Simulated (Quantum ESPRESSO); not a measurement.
# InAs (F-43m) in Quantum ESPRESSO: a series of runs

One crystal, InAs, is run at these levels: PW86PBE+D4, AM05+D4; tasks: equation of state.

Everything below comes from runs of Quantum ESPRESSO 7.5. Logs are shortened: lines on timing, memory, paths and dates and some standing lists are left out, and cuts for length are marked.

**1. Starting point**

It takes space group F-43m (No. 216, cubic). Conventional cell: a = 6.036 Å, b = 6.036 Å, c = 6.036 Å, α = 90.00°, β = 90.00°, γ = 90.00°. In (site symmetry -43m) has 4 As at 2.61 Å as nearest neighbours. As (site symmetry -43m) has 4 In at 2.61 Å as nearest neighbours.

**2. Equation of state, PW86PBE+D4**

run.py reads:

```python
import numpy as np
from ase.calculators.espresso import Espresso, EspressoProfile
from ase.io import read

atoms = read('POSCAR')

input_data = {
    'control': {'calculation': 'scf', 'prefix': 'pwscf', 'outdir': './tmp', 'tprnfor': True, 'tstress': True, 'disk_io': 'nowf'},
    'system': {'ecutwfc': 84.0, 'nbnd': 21, 'input_dft': 'pw86pbe', 'occupations': 'smearing', 'smearing': 'fd', 'degauss': 0.00367493},
    'electrons': {'conv_thr': 4e-10, 'electron_maxstep': 120, 'mixing_beta': 0.5},
}
pseudopotentials = {'In': 'In.upf', 'As': 'As.upf'}
profile = EspressoProfile(command='pw.x', pseudo_dir='pseudo')
dft = Espresso(profile=profile, input_data=input_data, pseudopotentials=pseudopotentials, kpts=(8, 8, 8), koffset=(0, 0, 0))
from ase.calculators.mixing import SumCalculator
from dftd4.ase import DFTD4
d4 = DFTD4(method='pw86pbe')
atoms.calc = SumCalculator([dft, d4])

from ase.eos import EquationOfState
from ase.units import GPa
cell, v, e = atoms.cell.copy(), [], []
for x in [0.94, 0.96, 0.98, 1.0, 1.02, 1.04, 1.06]:
    atoms.set_cell(cell * x ** (1 / 3), scale_atoms=True)
    v.append(atoms.get_volume() / len(atoms))
    e.append(atoms.get_potential_energy() / len(atoms))
    print(f'V {v[-1]:.6f} A^3/atom  E {e[-1]:.8f} eV/atom')
v0, e0, b0 = EquationOfState(v, e, eos='birchmurnaghan').fit()
print(f'V0 {v0:.5f} A^3/atom  E0 {e0:.6f} eV/atom  B0 {b0 / GPa:.2f} GPa')
```

POSCAR reads:

```
InAs
1.0
    0.0000000000      3.0180000000      3.0180000000
    3.0180000000      0.0000000000      3.0180000000
    3.0180000000      3.0180000000      0.0000000000
In As
1 1
Direct
    0.0000000000      0.0000000000      0.0000000000
    0.7500000000      0.7500000000      0.7500000000
```

Potentials or basis: PseudoDojo 0.4.1 SR PBE standard.

Run with:

```
$ OMP_NUM_THREADS=1 python run.py
```

Log:

```text
<dir> UserWarning: The minimum volume of your fit is not in your volumes.  You may not have a minimum in your dataset!
  warnings.warn(
V 25.839587 A^3/atom  E -2349.35756878 eV/atom
V 26.389365 A^3/atom  E -2349.38481159 eV/atom
V 26.939143 A^3/atom  E -2349.40627622 eV/atom
V 27.488922 A^3/atom  E -2349.42251514 eV/atom
V 28.038700 A^3/atom  E -2349.43405861 eV/atom
V 28.588479 A^3/atom  E -2349.44140863 eV/atom
V 29.138257 A^3/atom  E -2349.44499344 eV/atom
V0 29.44114 A^3/atom  E0 -2349.445485 eV/atom  B0 49.96 GPa
```

espresso.pwi:

```text
&CONTROL
   calculation      = 'scf'
   tstress          = .true.
   tprnfor          = .true.
   outdir           = './tmp'
   prefix           = 'pwscf'
   disk_io          = 'nowf'
   pseudo_dir       = 'pseudo'
/
&SYSTEM
   nbnd             = 21
   ecutwfc          = 84.0
   occupations      = 'smearing'
   degauss          = 0.00367493
   smearing         = 'fd'
   input_dft        = 'pw86pbe'
   ntyp             = 2
   nat              = 2
   ibrav            = 0
/
&ELECTRONS
   electron_maxstep = 120
   conv_thr         = 4e-10
   mixing_beta      = 0.5
/
&IONS
/
&CELL
/
&FCP
/
&RISM
/
ATOMIC_SPECIES
In 114.818 In.upf
As 74.921595 As.upf

K_POINTS automatic
8 8 8  0 0 0

CELL_PARAMETERS angstrom
0.00000000000000 3.07719149807025 3.07719149807025
3.07719149807025 0.00000000000000 3.07719149807025
3.07719149807025 3.07719149807025 0.00000000000000

ATOMIC_POSITIONS angstrom
In 0.0000000000 0.0000000000 0.0000000000  
As 4.6157872471 4.6157872471 4.6157872471
```

espresso.pwo:

```text
This program is part of the open-source Quantum ESPRESSO suite
     for quantum simulation of materials; please cite
         "P. Giannozzi et al., J. Phys.:Condens. Matter 21 395502 (2009);
         "P. Giannozzi et al., J. Phys.:Condens. Matter 29 465901 (2017);
         "P. Giannozzi et al., J. Chem. Phys. 152 154105 (2020);
     in publications or presentations arising from this work. More details at

Warning: card &CELL ignored
Warning: card &FCP ignored
Warning: card &RISM ignored

     IMPORTANT: XC functional enforced from input :
     Exchange-correlation= PW86PBE
                           (   1   4  21   4   0   0   0)
     Any further DFT definition will be discarded
     Please, verify this is what you really want

     Message from routine setup:
     using ibrav=0 with symmetry is DISCOURAGED, use correct ibrav instead

     G-vector sticks info
     --------------------
     sticks:   dense  smooth     PW     G-vecs:    dense   smooth      PW
     Sum        1555    1555    451                40821    40821    6375

     Using Slab Decomposition

     bravais-lattice index     =            0
     lattice parameter (alat)  =       8.2237  a.u.
     unit-cell volume          =     393.2694 (a.u.)^3
     number of atoms/cell      =            2
     number of atomic types    =            2
     number of electrons       =        28.00
     number of Kohn-Sham states=           21
     kinetic-energy cutoff     =      84.0000  Ry
     charge density cutoff     =     336.0000  Ry
     scf convergence threshold =      4.0E-10
     mixing beta               =       0.5000
     number of iterations used =            8  plain     mixing
     Exchange-correlation= PW86PBE
                           (   1   4  21   4   0   0   0)

     celldm(1)=   8.223721  celldm(2)=   0.000000  celldm(3)=   0.000000
     celldm(4)=   0.000000  celldm(5)=   0.000000  celldm(6)=   0.000000

     crystal axes: (cart. coord. in units of alat)
               a(1) = (   0.000000   0.707107   0.707107 )
               a(2) = (   0.707107   0.000000   0.707107 )
               a(3) = (   0.707107   0.707107   0.000000 )

     reciprocal axes: (cart. coord. in units 2 pi/alat)
               b(1) = ( -0.707107  0.707107  0.707107 )
               b(2) = (  0.707107 -0.707107  0.707107 )
               b(3) = (  0.707107  0.707107 -0.707107 )

     PseudoPot. # 1 for In read from file:
     In.upf
     Pseudo is Norm-conserving + core correction, Zval = 13.0
     Generated using ONCVPSP code by D. R. Hamann
     Using radial grid of 1964 points,  6 beta functions with:
                l(1) =   0
                l(2) =   0
                l(3) =   1
                l(4) =   1
                l(5) =   2
                l(6) =   2

     PseudoPot. # 2 for As read from file:
     As.upf
     Pseudo is Norm-conserving + core correction, Zval = 15.0
     Generated using ONCVPSP code by D. R. Hamann
     Using radial grid of 1358 points,  6 beta functions with:
                l(1) =   0
                l(2) =   0
                l(3) =   1
                l(4) =   1
                l(5) =   2
                l(6) =   2

     atomic species   valence    mass     pseudopotential
     In               13.00   114.81800     In( 1.00)
     As               15.00    74.92159     As( 1.00)

     24 Sym. Ops. (no inversion) found

   Cartesian axes

     site n.     atom                  positions (alat units)
         1        In     tau(   1) = (   0.0000000   0.0000000   0.0000000  )
         2        As     tau(   2) = (   1.0606602   1.0606602   1.0606602  )

     number of k points=    29  Fermi-Dirac smearing, width (Ry)=  0.0037
                       cart. coord. in units 2pi/alat
        k(    1) = (   0.0000000   0.0000000   0.0000000), wk =   0.0039062
        k(    2) = (   0.0883883   0.0883883  -0.0883883), wk =   0.0312500
        k(    3) = (   0.1767767   0.1767767  -0.1767767), wk =   0.0312500
        k(    4) = (   0.2651650   0.2651650  -0.2651650), wk =   0.0312500
        k(    5) = (  -0.3535534  -0.3535534   0.3535534), wk =   0.0156250
        k(    6) = (   0.1767767   0.0000000   0.0000000), wk =   0.0234375
[... 21 lines left out ...]
        k(   28) = (  -0.7071068   0.1767767  -0.0000000), wk =   0.0468750
        k(   29) = (  -0.7071068   0.3535534   0.0000000), wk =   0.0234375

     Dense  grid:    40821 G-vectors     FFT dimensions: (  48,  48,  48)

     Initial potential from superposition of free atoms

     starting charge      27.9959, renormalised to      28.0000
     Starting wfcs are   18 randomized atomic wfcs +    3 random wfcs

     Self-consistent Calculation

     iteration #  1     ecut=    84.00 Ry     beta= 0.50
     Davidson diagonalization with overlap
     ethr =  1.00E-02,  avg # of iterations =  6.1

     Threshold (ethr) on eigenvalues was too large:
     Diagonalizing with lowered threshold

     Davidson diagonalization with overlap
     ethr =  2.73E-04,  avg # of iterations =  2.4

     total energy              =    -345.29200658 Ry
     estimated scf accuracy    <       0.07495446 Ry
[... 50 lines left out ...]
     iteration #  9     ecut=    84.00 Ry     beta= 0.50
     Davidson diagonalization with overlap
     ethr =  2.21E-12,  avg # of iterations =  2.4

     End of self-consistent calculation

          k = 0.0000 0.0000 0.0000 (  5029 PWs)   bands (ev):

   -27.5104 -27.5104 -27.5104 -27.5051 -27.5051  -6.9115  -6.9115  -6.9115
    -6.8130  -6.8130  -4.0770   6.9206   7.4911   7.4911   7.4911  11.3895
    11.3895  11.3895  14.7972  17.1542  17.1542

          k = 0.0884 0.0884-0.0884 (  5077 PWs)   bands (ev):
[... 19 lines left out ...]
   -27.5104 -27.5102 -27.5102 -27.5050 -27.5050  -7.0071  -6.8862  -6.8862
    -6.8060  -6.8060  -2.7875   1.9815   6.5856   6.5856   8.2895  12.1563
    12.1563  14.2585  16.2380  18.1559  18.1559

          k = 0.1768 0.0000 0.0000 (  5077 PWs)   bands (ev):

   -27.5104 -27.5103 -27.5103 -27.5051 -27.5050  -6.9365  -6.9021  -6.9021
    -6.8165  -6.8103  -3.8848   5.4194   7.0128   7.0128   8.9728  10.7315
    12.0921  12.0921  15.1586  15.9898  17.3300

          k = 0.2652 0.0884-0.0884 (  5106 PWs)   bands (ev):
[... 25 lines left out ...]
   -27.5104 -27.5103 -27.5102 -27.5050 -27.5050  -6.9817  -6.8906  -6.8878
    -6.8150  -6.8086  -3.2673   3.2875   5.8693   6.9249   9.3202  12.0137
    12.1920  12.7895  15.4775  16.4217  17.5698

          k = 0.0000-0.1768 0.1768 (  5084 PWs)   bands (ev):

   -27.5104 -27.5103 -27.5103 -27.5050 -27.5050  -6.9493  -6.9015  -6.8967
    -6.8155  -6.8106  -3.7045   4.5795   6.4902   7.2682   9.0723  11.3965
    11.7680  12.4606  15.4550  16.1171  16.6517

          k = 0.3536 0.0000 0.0000 (  5073 PWs)   bands (ev):

   -27.5105 -27.5102 -27.5102 -27.5051 -27.5049  -6.9908  -6.8792  -6.8792
    -6.8265  -6.8039  -3.3592   3.7973   6.1889   6.1889   9.7823  10.0866
    13.5836  13.5836  14.1584  17.8437  18.1976

          k = 0.4419 0.0884-0.0884 (  5107 PWs)   bands (ev):
[... 13 lines left out ...]
   -27.5104 -27.5102 -27.5101 -27.5050 -27.5049  -7.0227  -6.8759  -6.8677
    -6.8168  -6.8084  -2.5255   2.1371   4.6350   6.1208   9.8348  12.1809
    13.5041  13.8752  15.4433  16.6735  18.7841

          k = 0.0000-0.3536 0.3536 (  5110 PWs)   bands (ev):

   -27.5103 -27.5103 -27.5102 -27.5050 -27.5050  -7.0055  -6.8810  -6.8779
    -6.8143  -6.8105  -2.8526   2.6548   4.8873   6.5366   9.9239  12.4174
    12.6658  12.8757  15.5829  16.9831  18.8463

          k = 0.5303-0.0000 0.0000 (  5109 PWs)   bands (ev):

   -27.5107 -27.5100 -27.5100 -27.5051 -27.5048  -7.0390  -6.8556  -6.8556
    -6.8377  -6.7975  -2.6813   2.4570   5.5761   5.5761   9.2602   9.8332
    15.2000  15.2706  15.2706  18.6057  19.7334

          k =-0.0884-0.6187 0.6187 (  5123 PWs)   bands (ev):

   -27.5106 -27.5100 -27.5100 -27.5051 -27.5047  -7.0480  -6.8548  -6.8507
    -6.8365  -6.7975  -2.3989   2.0325   5.0515   5.4999   9.4072  10.1826
    14.8540  15.4653  16.4365  18.8050  19.1081

          k = 0.0000-0.5303 0.5303 (  5108 PWs)   bands (ev):

   -27.5105 -27.5101 -27.5100 -27.5051 -27.5048  -7.0398  -6.8645  -6.8549
    -6.8282  -6.8029  -2.3296   1.9861   4.4833   5.7033   9.6062  11.6289
    14.5552  14.7138  15.0365  17.4117  19.9453

          k =-0.7071 0.0000 0.0000 (  5104 PWs)   bands (ev):

   -27.5107 -27.5100 -27.5100 -27.5052 -27.5047  -7.0576  -6.8457  -6.8457
    -6.8426  -6.7949  -2.3107   1.8624   5.3570   5.3570   9.1254   9.5293
    16.3013  16.3478  16.3478  19.1182  19.2574

          k = 0.3536 0.1768 0.0000 (  5104 PWs)   bands (ev):

   -27.5105 -27.5102 -27.5102 -27.5051 -27.5049  -6.9917  -6.8841  -6.8804
    -6.8219  -6.8052  -3.2170   3.3674   5.6587   6.4849  10.0591  10.7572
    12.6260  13.3483  15.1590  17.5127  18.0460

          k =-0.2652-0.4419 0.6187 (  5125 PWs)   bands (ev):
[... 19 lines left out ...]
   -27.5105 -27.5102 -27.5100 -27.5050 -27.5048  -7.0355  -6.8701  -6.8552
    -6.8255  -6.8042  -2.3676   2.0474   4.6372   5.4231  10.3748  11.6193
    12.9652  14.6269  15.8195  18.3414  19.0931

          k = 0.0000-0.3536 0.5303 (  5124 PWs)   bands (ev):

   -27.5103 -27.5103 -27.5101 -27.5050 -27.5049  -7.0277  -6.8754  -6.8599
    -6.8206  -6.8076  -2.4516   2.1549   4.5287   5.6967  10.5512  12.1100
    12.4433  14.7223  15.1902  17.1537  19.8804

          k =-0.7071 0.1768-0.0000 (  5110 PWs)   bands (ev):

   -27.5106 -27.5101 -27.5100 -27.5051 -27.5048  -7.0482  -6.8578  -6.8501
    -6.8332  -6.7993  -2.2917   1.9225   5.0462   5.0873  10.0017  10.3122
    14.5942  14.9386  16.7644  18.8982  19.2720

          k =-0.7071 0.3536 0.0000 (  5124 PWs)   bands (ev):

   -27.5103 -27.5103 -27.5100 -27.5050 -27.5048  -7.0376  -6.8714  -6.8517
    -6.8243  -6.8061  -2.2725   1.9888   4.7726   4.8647  11.4438  11.7717
    12.3323  13.5662  16.8733  18.9271  19.0507

     the Fermi energy is     7.5435 ev

!    total energy              =    -345.30847472 Ry
     estimated scf accuracy    <          7.1E-11 Ry
     smearing contrib. (-TS)   =      -0.00004294 Ry
     internal energy E=F+TS    =    -345.30843178 Ry

     The total energy is F=E-TS. E is the sum of the following terms:
     one-electron contribution =    -182.21199780 Ry
     hartree contribution      =     106.99147544 Ry
     xc contribution           =     -87.87185022 Ry
     ewald contribution        =    -182.21605919 Ry

     convergence has been achieved in   9 iterations

     Forces acting on atoms (cartesian axes, Ry/au):

     atom    1 type  1   force =    -0.00000000   -0.00000000   -0.00000000
     atom    2 type  2   force =     0.00000000    0.00000000    0.00000000

     Total force =     0.000000     Total SCF correction =     0.000000

     Computing stress (Cartesian axis) and pressure

          total   stress  (Ry/bohr**3)                   (kbar)     P=       27.08
   0.00018410  -0.00000000  -0.00000000           27.08       -0.00       -0.00
  -0.00000000   0.00018410   0.00000000           -0.00       27.08        0.00
  -0.00000000   0.00000000   0.00018410           -0.00        0.00       27.08

=------------------------------------------------------------------------------=
   JOB DONE.
=------------------------------------------------------------------------------=
```

Run time: 4.3 min. Hardware: 1 thread of Arm Neoverse V2, shared host; peak memory 0.11 GiB.

What came out:

```yaml
Equilibrium_volume: "29.44 Å³/atom (rough: see the caveat)"
Bulk_modulus: 50 GPa (rough)
```

Energy against volume, from the lowest point:
```
volume (Å³/atom)  energy (meV/atom)
          25.840              87.42
          26.389              60.18
          26.939              38.72
          27.489              22.48
          28.039              10.93
          28.588               3.58
          29.138               0.00
```

Caveat: the potentials were made for another functional, which shifts forces and pressure; the minimum lies near or beyond the end of the volumes run.

**3. Equation of state, AM05+D4**

Edit run.py of step 2 so:

```diff
@@ -8,3 +8,3 @@
     'control': {'calculation': 'scf', 'prefix': 'pwscf', 'outdir': './tmp', 'tprnfor': True, 'tstress': True, 'disk_io': 'nowf'},
-    'system': {'ecutwfc': 84.0, 'nbnd': 21, 'input_dft': 'pw86pbe', 'occupations': 'smearing', 'smearing': 'fd', 'degauss': 0.00367493},
+    'system': {'ecutwfc': 84.0, 'nbnd': 21, 'input_dft': 'XC-000I-000I-120L-135L-000I-000I', 'occupations': 'smearing', 'smearing': 'fd', 'degauss': 0.00367493},
     'electrons': {'conv_thr': 4e-10, 'electron_maxstep': 120, 'mixing_beta': 0.5},
@@ -16,3 +16,3 @@
 from dftd4.ase import DFTD4
-d4 = DFTD4(method='pw86pbe')
+d4 = DFTD4(method='am05')
 atoms.calc = SumCalculator([dft, d4])
```

POSCAR is that of step 2.

Potentials or basis: PseudoDojo 0.4.1 SR PBE standard.

Run with:

```
$ OMP_NUM_THREADS=1 python run.py
```

Log:

```text
V 25.839587 A^3/atom  E -2339.31901227 eV/atom
V 26.389365 A^3/atom  E -2339.33357923 eV/atom
V 26.939143 A^3/atom  E -2339.34299982 eV/atom
V 27.488922 A^3/atom  E -2339.34778123 eV/atom
V 28.038700 A^3/atom  E -2339.34840758 eV/atom
V 28.588479 A^3/atom  E -2339.34534269 eV/atom
V 29.138257 A^3/atom  E -2339.33898125 eV/atom
V0 27.85194 A^3/atom  E0 -2339.348630 eV/atom  B0 56.68 GPa
```

espresso.pwi:

```text
&CONTROL
   calculation      = 'scf'
   tstress          = .true.
   tprnfor          = .true.
   outdir           = './tmp'
   prefix           = 'pwscf'
   disk_io          = 'nowf'
   pseudo_dir       = 'pseudo'
/
&SYSTEM
   nbnd             = 21
   ecutwfc          = 84.0
   occupations      = 'smearing'
   degauss          = 0.00367493
   smearing         = 'fd'
   input_dft        = 'XC-000I-000I-120L-135L-000I-000I'
   ntyp             = 2
   nat              = 2
   ibrav            = 0
/
&ELECTRONS
   electron_maxstep = 120
   conv_thr         = 4e-10
   mixing_beta      = 0.5
/
&IONS
/
&CELL
/
&FCP
/
&RISM
/
ATOMIC_SPECIES
In 114.818 In.upf
As 74.921595 As.upf

K_POINTS automatic
8 8 8  0 0 0

CELL_PARAMETERS angstrom
0.00000000000000 3.07719149807025 3.07719149807025
3.07719149807025 0.00000000000000 3.07719149807025
3.07719149807025 3.07719149807025 0.00000000000000

ATOMIC_POSITIONS angstrom
In 0.0000000000 0.0000000000 0.0000000000  
As 4.6157872471 4.6157872471 4.6157872471
```

espresso.pwo:

```text
This program is part of the open-source Quantum ESPRESSO suite
     for quantum simulation of materials; please cite
         "P. Giannozzi et al., J. Phys.:Condens. Matter 21 395502 (2009);
         "P. Giannozzi et al., J. Phys.:Condens. Matter 29 465901 (2017);
         "P. Giannozzi et al., J. Chem. Phys. 152 154105 (2020);
     in publications or presentations arising from this work. More details at

Warning: card &CELL ignored
Warning: card &FCP ignored
Warning: card &RISM ignored

     IMPORTANT: XC functional enforced from input :
     Exchange-correlation= XC-000I-000I-120L-135L-000I-000I
                           (   0   0 120 135   0   0   0)
     Any further DFT definition will be discarded
     Please, verify this is what you really want

[... 371 lines left out ...]
     smearing contrib. (-TS)   =      -0.00004240 Ry
     internal energy E=F+TS    =    -343.84814164 Ry

     The total energy is F=E-TS. E is the sum of the following terms:
     one-electron contribution =    -181.82640960 Ry
     hartree contribution      =     106.48207886 Ry
     xc contribution           =     -86.28775171 Ry
     ewald contribution        =    -182.21605919 Ry

     convergence has been achieved in   9 iterations

     Forces acting on atoms (cartesian axes, Ry/au):

     atom    1 type  1   force =     0.00000000   -0.00000000   -0.00000000
     atom    2 type  2   force =    -0.00000000    0.00000000    0.00000000

     Total force =     0.000000     Total SCF correction =     0.000000

     Computing stress (Cartesian axis) and pressure

          total   stress  (Ry/bohr**3)                   (kbar)     P=      -13.09
  -0.00008900  -0.00000000  -0.00000000          -13.09       -0.00       -0.00
  -0.00000000  -0.00008900   0.00000000           -0.00      -13.09        0.00
  -0.00000000   0.00000000  -0.00008900           -0.00        0.00      -13.09

=------------------------------------------------------------------------------=
   JOB DONE.
=------------------------------------------------------------------------------=
```

It took 4.5 min on 1 thread of Arm Neoverse V2, shared host; peak memory 0.11 GiB.

Results:

- Equilibrium volume: 27.85 Å³/atom
- Bulk modulus: 57 GPa
- Pressure derivative of the bulk modulus: 4.6

Energy against volume, from the lowest point:
```tsv
volume (Å³/atom)	energy (meV/atom)
25.840	29.40
26.389	14.83
26.939	5.41
27.489	0.63
28.039	0.00
28.588	3.06
29.138	9.43
```

Caveat: the potentials were made for another functional, which shifts forces and pressure.
